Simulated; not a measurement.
# C8H4Zr: a spread of methods and bases

Aim: run C8H4Zr under a spread of inputs, and see what each costs and gives.

Program: an electronic-structure code, Gaussian basis. Level of theory: the settings change from run to run. These are calculated values, not measurements.

## (1) The geometry

The structure was relaxed beforehand with PBE0-D4 in a triple-zeta def2 set. Zr takes a core potential in def2 sets; no spin-orbit term is included.

SMILES `C#[C][Zr]([C]#C)([C]#C)[C]#C`, 13 atoms, charge 0, spin multiplicity 1.

Atoms are counted from 1 here; the program's logs count them from 0.

Bond lengths: C1–C2 1.217 Å, C1–H10 1.067 Å, C2–Zr3 2.168 Å, Zr3–C4 2.168 Å, Zr3–C6 2.168 Å, Zr3–C8 2.168 Å, C4–C5 1.217 Å, C5–H11 1.067 Å, C6–C7 1.217 Å, C7–H12 1.067 Å, C8–C9 1.217 Å, C9–H13 1.067 Å. Angles: C2–C1–H10 180.0°, C1–C2–Zr3 180.0°, C2–Zr3–C4 109.5°, C2–Zr3–C6 109.5°, C2–Zr3–C8 109.5°, C4–Zr3–C6 109.5°, C4–Zr3–C8 109.5°, C6–Zr3–C8 109.5°, Zr3–C4–C5 180.0°, C4–C5–H11 180.0°, Zr3–C6–C7 180.0°, C6–C7–H12 180.0°, Zr3–C8–C9 180.0°, C8–C9–H13 180.0°.

## (2) r2SCANh/def2-mTZVP

This run has multiplicity 3, coordinates scaled by 0.96, finite nuclei, D4 dispersion.

The input, in.yaml:

```yaml
crystal:
  periodic: [false, false, false]
  atoms:
    - {symbol: C, position_ang: [2.970455, -1.035318, -0.813437]}
    - {symbol: C, position_ang: [1.902746, -0.663158, -0.521084]}
    - {symbol: Zr, position_ang: [0.000008, -0.000340, -0.000023]}
    - {symbol: C, position_ang: [-1.246768, -0.092944, -1.663820]}
    - {symbol: C, position_ang: [-1.946336, -0.144270, -2.597588]}
    - {symbol: C, position_ang: [0.111053, 1.965174, 0.675038]}
    - {symbol: C, position_ang: [0.173164, 3.068278, 1.053538]}
    - {symbol: C, position_ang: [-0.767012, -1.210034, 1.509796]}
    - {symbol: C, position_ang: [-1.197277, -1.888424, 2.357514]}
    - {symbol: H, position_ang: [3.907271, -1.362028, -1.069929]}
    - {symbol: H, position_ang: [-2.560126, -0.189236, -3.416964]}
    - {symbol: H, position_ang: [0.227415, 4.036203, 1.385688]}
    - {symbol: H, position_ang: [-1.574594, -2.483921, 3.101260]}
basis:
  gaussian: {orbitals: def2-mTZVP, nuclear_model: gaussian}
magnetization: {spin_polarized: true, initial_magnetization: 2}
hamiltonian: {xc: {name: r2SCANh}, dispersion: d4}
output: {forces: true}
```

Started as:

```
$ dft run in.yaml --threads 2 --pin off --events-out ev --progress --plain --max-ram 22528MiB --backend cpu
```

Output (excerpt; [...] marks lines left out):

```text
Functional definition: r2SCANh
  name "r2SCANh"
  cite "Bursch, Neugebauer, Ehlert & Grimme, J. Chem. Phys. 156, 134105 (2022) doi:10.1063/5.0086040"
  cite "Furness, Kaplan, Ning, Perdew & Sun, J. Phys. Chem. Lett. 11, 8208 (2020) doi:10.1021/acs.jpclett.0c02405"
  cite "Furness, Kaplan, Ning, Perdew & Sun, J. Phys. Chem. Lett. 11, 9248 (2020) doi:10.1021/acs.jpclett.0c03077"
  parent r2scan
[...]
1937 factors; integrals over basis functions are off by at most 7.5e-4 eV
[...]
mean field -9626.24314695 eV, -353.7579107485 hartree, gradient 3.6e-7 eV, S^2 2.014605; 18 other end points of the search recorded, 0 dependent functions left out
[...]
reference -9626.24316987 eV, -353.7579115907 hartree; 33, 31 occupied and 164, 166 virtual orbitals, 1937 factors
Total energy: -9626.35294873 eV, -353.7619458896 hartree
Atom 0 at     2.970455    -1.035318    -0.813437 Å, force     5.283046    -1.855350    -1.434225 eV/Å
Atom 1 at     1.902746    -0.663158    -0.521084 Å, force    -4.601714     1.682045     1.191337 eV/Å
Atom 2 at     0.000008    -0.000340    -0.000023 Å, force    -0.000007    -0.000452    -0.000283 eV/Å
Atom 3 at    -1.246768    -0.092944    -1.663820 Å, force     3.036664     0.118669     4.025573 eV/Å
Atom 4 at    -1.946336    -0.144270    -2.597588 Å, force    -3.465934    -0.235986    -4.621145 eV/Å
Atom 5 at     0.111053     1.965174     0.675038 Å, force    -0.204091    -4.792942    -1.557882 eV/Å
Atom 6 at     0.173164     3.068278     1.053538 Å, force     0.295979     5.465965     1.860202 eV/Å
Atom 7 at    -0.767012    -1.210034     1.509796 Å, force     1.770655     2.985018    -3.659446 eV/Å
Atom 8 at    -1.197277    -1.888424     2.357514 Å, force    -2.114222    -3.368692     4.195855 eV/Å
Atom 9 at     3.907271    -1.362028    -1.069929 Å, force     1.613327    -0.556364    -0.447067 eV/Å
Atom 10 at    -2.560126    -0.189236    -3.416964 Å, force    -1.055676    -0.085447    -1.411272 eV/Å
Atom 11 at     0.227415     4.036203     1.385688 Å, force     0.098701     1.664110     0.577694 eV/Å
Atom 12 at    -1.574594    -2.483921     3.101260 Å, force    -0.656727    -1.020574     1.280659 eV/Å
Dipole moment:    -0.000040     0.000244     0.000093 e Å
```

Run time: 5.5 min. Hardware: 2 threads of AMD EPYC 7R13, shared host; peak memory 1.3 GiB.

Largest force 5.781 eV/Å, dipole 0.00 D, ⟨S²⟩ 2.015.

## (3) revPBE0/def2-SVP

Options: charge -1, multiplicity 2, restricted open-shell orbitals.

The input, in.yaml:

```yaml
crystal:
  periodic: [false, false, false]
  atoms:
    - {symbol: C, position_ang: [3.094224, -1.078456, -0.847330]}
    - {symbol: C, position_ang: [1.982027, -0.690789, -0.542796]}
    - {symbol: Zr, position_ang: [0.000009, -0.000354, -0.000024]}
    - {symbol: C, position_ang: [-1.298716, -0.096816, -1.733146]}
    - {symbol: C, position_ang: [-2.027434, -0.150281, -2.705820]}
    - {symbol: C, position_ang: [0.115680, 2.047056, 0.703165]}
    - {symbol: C, position_ang: [0.180379, 3.196123, 1.097435]}
    - {symbol: C, position_ang: [-0.798971, -1.260453, 1.572704]}
    - {symbol: C, position_ang: [-1.247163, -1.967108, 2.455744]}
    - {symbol: H, position_ang: [4.070074, -1.418779, -1.114510]}
    - {symbol: H, position_ang: [-2.666798, -0.197121, -3.559337]}
    - {symbol: H, position_ang: [0.236890, 4.204378, 1.443425]}
    - {symbol: H, position_ang: [-1.640202, -2.587418, 3.230480]}
basis:
  gaussian: {orbitals: def2-SVP}
total_charge: -1
magnetization: {spin_polarized: false, initial_magnetization: 1}
hamiltonian: {xc: {name: revPBE0}}
```

Launched as before.

Output (excerpt; [...] marks lines left out):

```text
Functional definition: revPBE0
  name "revPBE0"
  cite "Zhang & Yang, Phys. Rev. Lett. 80, 890 (1998) doi:10.1103/PhysRevLett.80.890"
  cite "Adamo & Barone, J. Chem. Phys. 110, 6158 (1999) doi:10.1063/1.478522"
  cite "Perdew, Burke & Ernzerhof, Phys. Rev. Lett. 77, 3865 (1996) doi:10.1103/PhysRevLett.77.3865"
[...]
1702 factors; integrals over basis functions are off by at most 1.3e-3 eV
[...]
mean field -9625.55300169 eV, -353.7325483779 hartree, gradient 2.8e-6 eV, S^2 0.750000; 15 other end points of the search recorded, 0 dependent functions left out
reference -9625.55307481 eV, -353.7325510652 hartree; 33, 32 occupied and 130, 131 virtual orbitals, 1702 factors
Total energy: -9625.55307481 eV, -353.7325510652 hartree
```

It took 56 s on 2 threads of AMD EPYC 7R13, shared host; peak memory 0.69 GiB.

## (4) SPW92/cc-pVTZ-DK

This run has unrestricted orbitals.

in.yaml: that of step 3 with these lines changed.

```diff
@@ -17,5 +17,4 @@
 basis:
-  gaussian: {orbitals: def2-SVP}
-total_charge: -1
-magnetization: {spin_polarized: false, initial_magnetization: 1}
-hamiltonian: {xc: {name: revPBE0}}
+  gaussian: {orbitals: cc-pVTZ-DK}
+magnetization: {spin_polarized: true, initial_magnetization: 0}
+hamiltonian: {xc: {name: SPW92}}
```

Started as:

```
$ dft run in.yaml --threads 2 --pin off --events-out ev --progress --plain --max-ram 22528MiB --backend cuda --devices 0, --max-vram 18GiB
```

Output:

```text
Functional definition: SPW92
  name "SPW92"
  cite "Dirac, Proc. Camb. Phil. Soc. 26, 376 (1930) doi:10.1017/S0305004100016108"
  cite "Slater, Phys. Rev. 81, 385 (1951) doi:10.1103/PhysRev.81.385"
  cite "Perdew & Wang, Phys. Rev. B 45, 13244 (1992) doi:10.1103/PhysRevB.45.13244"
  exchange = slater_x
  correlation = pw_c
2100 factors; their error is unknown
mean field evaluation 1: about -106048.9094 eV, gradient 7.7e1 eV
mean field evaluation 2: about -105827.7460 eV, gradient 2.3e2 eV
mean field evaluation 4: about -106054.1934 eV, gradient 6.6e1 eV
mean field evaluation 8: about -106077.8322 eV, gradient 1.8e-1 eV
mean field evaluation 16: about -106077.7954 eV, gradient 2.7e-3 eV
mean field -106077.79543513 eV, -3898.2870801288 hartree, gradient 1.4e-5 eV, S^2 0.000000; 0 other end points of the search recorded, 0 dependent functions left out
reference -106077.79550807 eV, -3898.2870828093 hartree; 46, 46 occupied and 327, 327 virtual orbitals, 2100 factors
Total energy: -106077.79550807 eV, -3898.2870828093 hartree
Relativity: scalar
```

It took 6.5 s on 1 × H100 (card shared with other runs) with 2 threads of AMD EPYC 7R13, shared host; peak host memory 0.98 GiB.

⟨S²⟩ 0.000.

## (5) r2SCAN50/STO-3G

Options: charge +1, multiplicity 2, restricted open-shell orbitals, atoms shaken by 0.03 Å, D3(BJ) dispersion.

The input, in.yaml:

```yaml
crystal:
  periodic: [false, false, false]
  atoms:
    - {symbol: C, position_ang: [3.114349, -1.089322, -0.829253]}
    - {symbol: C, position_ang: [1.984206, -0.685995, -0.543852]}
    - {symbol: Zr, position_ang: [0.008057, 0.019498, -0.039385]}
    - {symbol: C, position_ang: [-1.226452, -0.095694, -1.729417]}
    - {symbol: C, position_ang: [-1.978514, -0.152976, -2.689973]}
    - {symbol: C, position_ang: [0.129335, 2.038435, 0.690336]}
    - {symbol: C, position_ang: [0.183791, 3.166825, 1.143288]}
    - {symbol: C, position_ang: [-0.875265, -1.263001, 1.570821]}
    - {symbol: C, position_ang: [-1.282819, -1.981435, 2.472673]}
    - {symbol: H, position_ang: [4.084003, -1.389849, -1.196528]}
    - {symbol: H, position_ang: [-2.650305, -0.212656, -3.551341]}
    - {symbol: H, position_ang: [0.271634, 4.240694, 1.402953]}
    - {symbol: H, position_ang: [-1.630504, -2.590336, 3.214545]}
basis:
  gaussian: {orbitals: STO-3G}
total_charge: 1
magnetization: {spin_polarized: false, initial_magnetization: 1}
hamiltonian: {xc: {name: r2SCAN50}, dispersion: d3bj}
```

Started as:

```
$ dft run in.yaml --threads 2 --pin off --events-out ev --progress --plain --max-ram 22528MiB --backend cpu
```

Output (excerpt; [...] marks lines left out):

```text
Warning: the engine holds no damping parameters fitted to this dispersion correction and functional, so the run takes those fitted to r2scan50 beside the three-body term, which d3bj leaves out (hamiltonian.dispersion, under Limitations)
Functional definition: r2SCAN50
  name "r2SCAN50"
  cite "Bursch, Neugebauer, Ehlert & Grimme, J. Chem. Phys. 156, 134105 (2022) doi:10.1063/5.0086040"
  cite "Furness, Kaplan, Ning, Perdew & Sun, J. Phys. Chem. Lett. 11, 8208 (2020) doi:10.1021/acs.jpclett.0c02405"
  cite "Furness, Kaplan, Ning, Perdew & Sun, J. Phys. Chem. Lett. 11, 9248 (2020) doi:10.1021/acs.jpclett.0c03077"
  parent r2scan
[...]
925 factors; integrals over basis functions are off by at most 7.0e-5 eV
[...]
mean field -103614.80011876 eV, -3807.7736717303 hartree, gradient 1.6e-6 eV, S^2 0.750000; 7 other end points of the search recorded, 0 dependent functions left out
reference -103614.80012436 eV, -3807.7736719363 hartree; 46, 45 occupied and 25, 26 virtual orbitals, 925 factors
Total energy: -103614.95048974 eV, -3807.7791977620 hartree
```

It took 29 s on 2 threads of AMD EPYC 7R13, shared host; peak memory 0.48 GiB.

## (6) wB97/def2-mTZVP

Set apart from the defaults: relativity set to scalar, the search for lower states set to full.

The input, in.yaml:

```yaml
crystal:
  periodic: [false, false, false]
  atoms:
    - {symbol: C, position_ang: [3.094224, -1.078456, -0.847330]}
    - {symbol: C, position_ang: [1.982027, -0.690789, -0.542796]}
    - {symbol: Zr, position_ang: [0.000009, -0.000354, -0.000024]}
    - {symbol: C, position_ang: [-1.298716, -0.096816, -1.733146]}
    - {symbol: C, position_ang: [-2.027434, -0.150281, -2.705820]}
    - {symbol: C, position_ang: [0.115680, 2.047056, 0.703165]}
    - {symbol: C, position_ang: [0.180379, 3.196123, 1.097435]}
    - {symbol: C, position_ang: [-0.798971, -1.260453, 1.572704]}
    - {symbol: C, position_ang: [-1.247163, -1.967108, 2.455744]}
    - {symbol: H, position_ang: [4.070074, -1.418779, -1.114510]}
    - {symbol: H, position_ang: [-2.666798, -0.197121, -3.559337]}
    - {symbol: H, position_ang: [0.236890, 4.204378, 1.443425]}
    - {symbol: H, position_ang: [-1.640202, -2.587418, 3.230480]}
basis:
  gaussian: {orbitals: def2-mTZVP}
hamiltonian: {xc: {name: wB97}, pseudopotentials: {relativity: scalar}}
scf: {lower_state_search: full}
output: {forces: true}
```

Same command.

Output (excerpt; [...] marks lines left out):

```text
Functional definition: wB97
  name "wB97"
  cite "Chai & Head-Gordon, J. Chem. Phys. 128, 084106 (2008) doi:10.1063/1.2834918"
  cite "Becke, J. Chem. Phys. 107, 8554 (1997) doi:10.1063/1.475007"
[...]
  # The coefficients of nought are those of the uniform gas.
[...]
      + integral(e_c_pw_opposite_spin*poly(b97_u_opposite, 1, cos1, cos2, cos3, cos4))
1969 factors; their error is unknown
628 factors; integrals over basis functions are off by at most 1.8e-5 eV
[...]
mean field -9637.39493095 eV, -354.1677312513 hartree, gradient 3.5e-5 eV, S^2 0.000000; 3 other end points of the search recorded, 0 dependent functions left out
[...]
reference -9637.39491429 eV, -354.1677306393 hartree; 32, 32 occupied and 165, 165 virtual orbitals, 1969 factors
Total energy: -9637.39491429 eV, -354.1677306393 hartree
Relativity: scalar
[...]
Atom 3 at    -1.298716    -0.096816    -1.733146 Å, force    -0.361965    -0.026549    -0.483188 eV/Å
Atom 4 at    -2.027434    -0.150281    -2.705820 Å, force     0.257527     0.019100     0.343416 eV/Å
Atom 5 at     0.115680     2.047056     0.703165 Å, force     0.032277     0.570907     0.195793 eV/Å
Atom 6 at     0.180379     3.196123     1.097435 Å, force    -0.023621    -0.405963    -0.139185 eV/Å
Atom 7 at    -0.798971    -1.260453     1.572704 Å, force    -0.222935    -0.351128     0.439282 eV/Å
Atom 8 at    -1.247163    -1.967108     2.455744 Å, force     0.159114     0.249073    -0.312437 eV/Å
Atom 9 at     4.070074    -1.418779    -1.114510 Å, force     0.096288    -0.033222    -0.026404 eV/Å
Atom 10 at    -2.666798    -0.197121    -3.559337 Å, force    -0.063310    -0.004868    -0.084283 eV/Å
Atom 11 at     0.236890     4.204378     1.443425 Å, force     0.006064     0.099483     0.034139 eV/Å
Atom 12 at    -1.640202    -2.587418     3.230480 Å, force    -0.039225    -0.060873     0.076549 eV/Å
Dipole moment:    -0.000006     0.000136     0.000005 e Å
```

It took 25 s on 2 threads of AMD EPYC 7R13, shared host; peak memory 0.85 GiB.

Largest force 0.605 eV/Å, dipole 0.00 D.

[end of part 1 of 2]
